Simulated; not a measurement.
# AlInSb2 (P-4m2): a series of runs, part 2 of 2

The steps go on from the part before.

## Step 3: Relaxation of the atoms, PBEsol, 32.23 Å³/atom

File input.yaml:

```yaml
crystal:
  lattice:
    - [4.50616554, -0.0450616554, 0.0]
    - [-0.0450616554, 4.50616554, 0.0]
    - [0.0, 0.0, 6.34882299]
  atoms:
    - { symbol: Sb, position: [0.5, 0.0, 0.76663463] }
    - { symbol: Sb, position: [0.0, 0.5, 0.23336537] }
    - { symbol: In, position: [0.5, 0.5, 0.5] }
    - { symbol: Al, position: [0.0, 0.0, 0.0] }
hamiltonian:
  xc: pbesol
  pseudopotentials: { kind: paw }
kpoints:
  mp_grid: { grid: [5, 5, 4] }
scf:
  occupations: { method: fermi_dirac, width: 0.05 }
output:
  forces: true
  stress: true
  eigenvalues: true
relax:
  f_tol: 0.01
  max_steps: 40
```

Potentials or basis: built-in PAW.

The run is started by

```bash
$ dft run input.yaml --threads 2 --pin off --max-ram 5632MiB --backend cpu --events-out ev --progress --plain --runs-dir out
```

Wall time 4.6 s (2 threads of Intel Xeon 6975P-C (Granite Rapids), shared host); peak memory 0.44 GiB.

It converged, with:

```yaml
Free_energy: -18866.4520 eV
Energy_gained_by_relaxing: 0.0 meV/atom
Ionic_steps: 2
Pressure_after_relaxing: -0.7 GPa
Largest_force_after_relaxing: 0.004 eV/Å
Band_gap_on_the_k_mesh: 0.34 eV, direct
```

Caveat: odd divisions of the mesh miss points on the zone boundary, where band edges often lie, so the gap on the mesh can be too wide; spin-orbit coupling is left out, which moves the levels of the heavy elements; the PAW data sets come from PBE, with cores solved anew for the run's functional, which leaves a small shift of forces and pressure; the thresholds are loose for stress.

## Step 4: Elastic constants, PBEsol

File input.yaml:

```yaml
crystal:
  lattice:
    - [4.50616554, 0.0, 0.0]
    - [0.0, 4.50616554, 0.0]
    - [0.0, 0.0, 6.34882299]
  atoms:
    - { symbol: Sb, position: [0.5, 0.0, 0.76663463] }
    - { symbol: Sb, position: [0.0, 0.5, 0.23336537] }
    - { symbol: In, position: [0.5, 0.5, 0.5] }
    - { symbol: Al, position: [0.0, 0.0, 0.0] }
hamiltonian:
  xc: pbesol
  pseudopotentials: { kind: paw }
kpoints:
  mp_grid: { grid: [6, 6, 4] }
scf:
  occupations: { method: fixed }
output:
  forces: true
  stress: true
elastic:
  mode: relaxed_ion
  stencil: two_point
```

The run is started by

```bash
$ dft run input.yaml --threads 2 --pin off --max-ram 5632MiB --backend cpu --events-out ev --progress --plain --runs-dir out
```

It took 4.5 min on 2 threads of Arm Neoverse V1, shared host; peak memory 0.5 GiB.

The run converged. Its results:

- Free energy: -18866.4742 eV
- Pressure: -0.7 GPa
- Band gap on the k mesh: 0.39 eV, direct
- Voigt bulk modulus: 45 GPa

Levels at points of the mesh, in eV from the valence-band top:
```
              k point  band 19  band 20  band 21  band 22  band 23  band 24  band 25  band 26  band 27  band 28
   (0.00, 0.00, 0.00)    -2.25    -2.25    -0.17     0.00     0.00     0.39     1.28     1.34     3.01     3.01
  (0.00, 0.00, -0.50)    -3.15    -1.67    -1.67    -1.16    -1.16     1.38     1.63     2.62     2.90     5.24
  (0.00, -0.50, 0.00)    -4.56    -2.84    -2.61    -1.29    -0.80     1.90     2.46     4.34     4.38     4.50
 (0.00, -0.50, -0.50)    -5.30    -1.25    -0.98    -0.89    -0.70     0.62     0.92     3.45     3.64     3.75
 (-0.50, -0.50, 0.00)    -5.56    -2.28    -2.17    -2.17    -2.06     0.86     1.23     1.23     1.79     7.77
(-0.50, -0.50, -0.50)    -5.44    -3.00    -2.81    -2.68    -2.68     3.70     3.93     3.93     4.05     4.31
```

Elastic tensor in Voigt notation (GPa, in the Cartesian axes of the cell as first typed):
```
82 19 34  0  0  0
19 82 34  0  0  0
34 34 66  0  0  0
 0  0  0 31  0  0
 0  0  0  0 31  0
 0  0  0  0  0 17
```

Caveat: spin-orbit coupling is left out, which moves the levels of the heavy elements; the PAW data sets come from PBE, with cores solved anew for the run's functional, which leaves a small shift of forces and pressure. A k mesh can miss the band edges.

## Step 5: Single point, r2SCAN, 30.30 Å³/atom (volume scaled by 0.94)

File input.yaml:

```yaml
crystal:
  lattice:
    - [4.4141771666, 0.0, 0.0]
    - [0.0, 4.4141771666, 0.0]
    - [0.0, 0.0, 6.2192188077]
  atoms:
    - { symbol: Sb, position: [0.5, 0.0, 0.76663463] }
    - { symbol: Sb, position: [0.0, 0.5, 0.23336537] }
    - { symbol: In, position: [0.5, 0.5, 0.5] }
    - { symbol: Al, position: [0.0, 0.0, 0.0] }
hamiltonian:
  xc: r2scan
  pseudopotentials: { kind: paw }
kpoints:
  mp_grid: { grid: [6, 6, 4] }
scf:
  occupations: { method: fermi_dirac, width: 0.05 }
output:
  forces: true
  stress: true
  eigenvalues: true
```

The run is started by

```bash
$ dft run input.yaml --threads 2 --pin off --max-ram 5632MiB --backend cpu --events-out ev --progress --plain --runs-dir out
```

Run time: 14 s. Hardware: 2 threads of Arm Neoverse V1, shared host; peak memory 0.62 GiB.

It converged, with:

| Item | Value |
| --- | --- |
| Free energy | -19151.3956 eV |
| Pressure | 3.4 GPa |
| Largest force | 0.066 eV/Å |
| Band gap on the k mesh | 1.10 eV, indirect (least direct gap 1.38 eV) |

Caveat: spin-orbit coupling is left out, which moves the levels of the heavy elements; the PAW data sets come from PBE, with cores solved anew for the run's functional, which leaves a small shift of forces and pressure.

## Step 6: Single point, r2SCAN, 30.94 Å³/atom (volume scaled by 0.96)

input.yaml: that of step 5 with these lines changed.

```diff
@@ -2,5 +2,5 @@
   lattice:
-    - [4.4141771666, 0.0, 0.0]
-    - [0.0, 4.4141771666, 0.0]
-    - [0.0, 0.0, 6.2192188077]
+    - [4.4452639455, 0.0, 0.0]
+    - [0.0, 4.4452639455, 0.0]
+    - [0.0, 0.0, 6.2630175663]
   atoms:
@@ -21 +21,5 @@
   eigenvalues: true
+  write_density: true
+  write_potential: true
+  elf: true
+  volumetric_format: npy
```

Potentials or basis: built-in PAW.

The run is started by

```bash
$ dft run input.yaml --threads 2 --pin off --max-ram 5632MiB --backend cpu --events-out ev --progress --plain --runs-dir out
```

Run time: 18 s. Hardware: 2 threads of Arm Neoverse V1, shared host; peak memory 0.63 GiB.

Results (log left out):

```yaml
Free_energy: -19151.4397 eV
Pressure: 2.1 GPa
Largest_force: 0.049 eV/Å
Band_gap_on_the_k_mesh: 1.11 eV, indirect (least direct gap 1.23 eV)
```

Caveat: spin-orbit coupling is left out, which moves the levels of the heavy elements; the PAW data sets come from PBE, with cores solved anew for the run's functional, which leaves a small shift of forces and pressure.

## Step 7: Single point, r2SCAN, 31.58 Å³/atom (volume scaled by 0.98)

input.yaml: that of step 6 with these lines changed.

```diff
@@ -2,5 +2,5 @@
   lattice:
-    - [4.4452639455, 0.0, 0.0]
-    - [0.0, 4.4452639455, 0.0]
-    - [0.0, 0.0, 6.2630175663]
+    - [4.475921907, 0.0, 0.0]
+    - [0.0, 4.475921907, 0.0]
+    - [0.0, 0.0, 6.3062121558]
   atoms:
@@ -21,5 +21 @@
   eigenvalues: true
-  write_density: true
-  write_potential: true
-  elf: true
-  volumetric_format: npy
```

The run is started by

```bash
$ dft run input.yaml --threads 2 --pin off --max-ram 5632MiB --backend cpu --events-out ev --progress --plain --runs-dir out
```

It took 14 s on 2 threads of Arm Neoverse V1, shared host; peak memory 0.62 GiB.

Results (log left out):

```yaml
Free_energy: -19151.4639 eV
Pressure: 0.9 GPa
Largest_force: 0.035 eV/Å
Band_gap_on_the_k_mesh: 1.05 eV, indirect (least direct gap 1.08 eV)
```

Caveat: spin-orbit coupling is left out, which moves the levels of the heavy elements; the PAW data sets come from PBE, with cores solved anew for the run's functional, which leaves a small shift of forces and pressure.

## Step 8: Single point, r2SCAN, 32.23 Å³/atom

input.yaml: that of step 7 with these lines changed.

```diff
@@ -2,5 +2,5 @@
   lattice:
-    - [4.475921907, 0.0, 0.0]
-    - [0.0, 4.475921907, 0.0]
-    - [0.0, 0.0, 6.3062121558]
+    - [4.50616554, 0.0, 0.0]
+    - [0.0, 4.50616554, 0.0]
+    - [0.0, 0.0, 6.34882299]
   atoms:
```

The run is started by

```bash
$ dft run input.yaml --threads 2 --pin off --max-ram 5632MiB --backend cpu --events-out ev --progress --plain --runs-dir out
```

Wall time 14 s (2 threads of Arm Neoverse V1, shared host); peak memory 0.63 GiB.

It converged, with:

| Item | Value |
| --- | --- |
| Free energy | -19151.4705 eV |
| Pressure | -0.1 GPa |
| Largest force | 0.022 eV/Å |
| Band gap on the k mesh | 0.94 eV, direct |

Caveat: spin-orbit coupling is left out, which moves the levels of the heavy elements; the PAW data sets come from PBE, with cores solved anew for the run's functional, which leaves a small shift of forces and pressure.

## Step 9: Single point, r2SCAN, 32.87 Å³/atom (volume scaled by 1.02)

input.yaml: that of step 8 with these lines changed.

```diff
@@ -2,5 +2,5 @@
   lattice:
-    - [4.50616554, 0.0, 0.0]
-    - [0.0, 4.50616554, 0.0]
-    - [0.0, 0.0, 6.34882299]
+    - [4.5360085656, 0.0, 0.0]
+    - [0.0, 4.5360085656, 0.0]
+    - [0.0, 0.0, 6.3908694007]
   atoms:
```

Potentials or basis: built-in PAW.

The run is started by

```bash
$ dft run input.yaml --threads 2 --pin off --max-ram 5632MiB --backend cpu --events-out ev --progress --plain --runs-dir out
```

Run time: 14 s. Hardware: 2 threads of Arm Neoverse V1, shared host; peak memory 0.63 GiB.

It converged, with:

- Free energy: -19151.4611 eV
- Pressure: -1.0 GPa
- Largest force: 0.011 eV/Å
- Band gap on the k mesh: 0.80 eV, direct

Caveat: spin-orbit coupling is left out, which moves the levels of the heavy elements; the PAW data sets come from PBE, with cores solved anew for the run's functional, which leaves a small shift of forces and pressure.

## Step 10: Single point, r2SCAN, 33.52 Å³/atom (volume scaled by 1.04)

input.yaml: that of step 9 with these lines changed.

```diff
@@ -2,5 +2,5 @@
   lattice:
-    - [4.5360085656, 0.0, 0.0]
-    - [0.0, 4.5360085656, 0.0]
-    - [0.0, 0.0, 6.3908694007]
+    - [4.565463992, 0.0, 0.0]
+    - [0.0, 4.565463992, 0.0]
+    - [0.0, 0.0, 6.4323697155]
   atoms:
```

The run is started by

```bash
$ dft run input.yaml --threads 2 --pin off --max-ram 5632MiB --backend cpu --events-out ev --progress --plain --runs-dir out
```

It took 14 s on 2 threads of Arm Neoverse V1, shared host; peak memory 0.63 GiB.

It converged, with:

```yaml
Free_energy: -19151.4376 eV
Pressure: -1.9 GPa
Band_gap_on_the_k_mesh: 0.66 eV, direct
```

Caveat: spin-orbit coupling is left out, which moves the levels of the heavy elements; the PAW data sets come from PBE, with cores solved anew for the run's functional, which leaves a small shift of forces and pressure.

## Step 11: Single point, r2SCAN, 34.16 Å³/atom (volume scaled by 1.06)

input.yaml: that of step 10 with these lines changed.

```diff
@@ -2,5 +2,5 @@
   lattice:
-    - [4.565463992, 0.0, 0.0]
-    - [0.0, 4.565463992, 0.0]
-    - [0.0, 0.0, 6.4323697155]
+    - [4.5945441645, 0.0, 0.0]
+    - [0.0, 4.5945441645, 0.0]
+    - [0.0, 0.0, 6.4733413279]
   atoms:
```

The run is started by

```bash
$ dft run input.yaml --threads 2 --pin off --max-ram 5632MiB --backend cpu --events-out ev --progress --plain --runs-dir out
```

Run time: 14 s. Hardware: 2 threads of Arm Neoverse V1, shared host; peak memory 0.63 GiB.

The run converged. Its results:

```yaml
Free_energy: -19151.4015 eV
Pressure: -2.6 GPa
Largest_force: 0.006 eV/Å
Band_gap_on_the_k_mesh: 0.53 eV, direct
```

Caveat: spin-orbit coupling is left out, which moves the levels of the heavy elements; the PAW data sets come from PBE, with cores solved anew for the run's functional, which leaves a small shift of forces and pressure.

## Step 12: Equation of state, r2SCAN

Potentials or basis: built-in PAW.

No new run: the results of the series are fitted here.

Results:

| Property | Result |
| --- | --- |
| Equilibrium volume | 32.16 Å³/atom |
| Bulk modulus at fixed shape and positions | 50 GPa |
| Pressure derivative of the bulk modulus | 4.6 |

Energy against volume, from the lowest point:
| volume (Å³/atom) | energy (meV/atom) |
| --- | --- |
| 30.295 | 18.71 |
| 30.940 | 7.69 |
| 31.584 | 1.63 |
| 32.229 | 0.00 |
| 32.874 | 2.34 |
| 33.518 | 8.21 |
| 34.163 | 17.25 |

Caveat: the cell was scaled at fixed shape and fractional positions, which overstates the stiffness of a crystal with free parameters, most of all of layers and chains; the PAW data sets were made with another functional, which shifts forces and pressure a little. Spin-orbit coupling is left out, which matters for the levels of Sb.
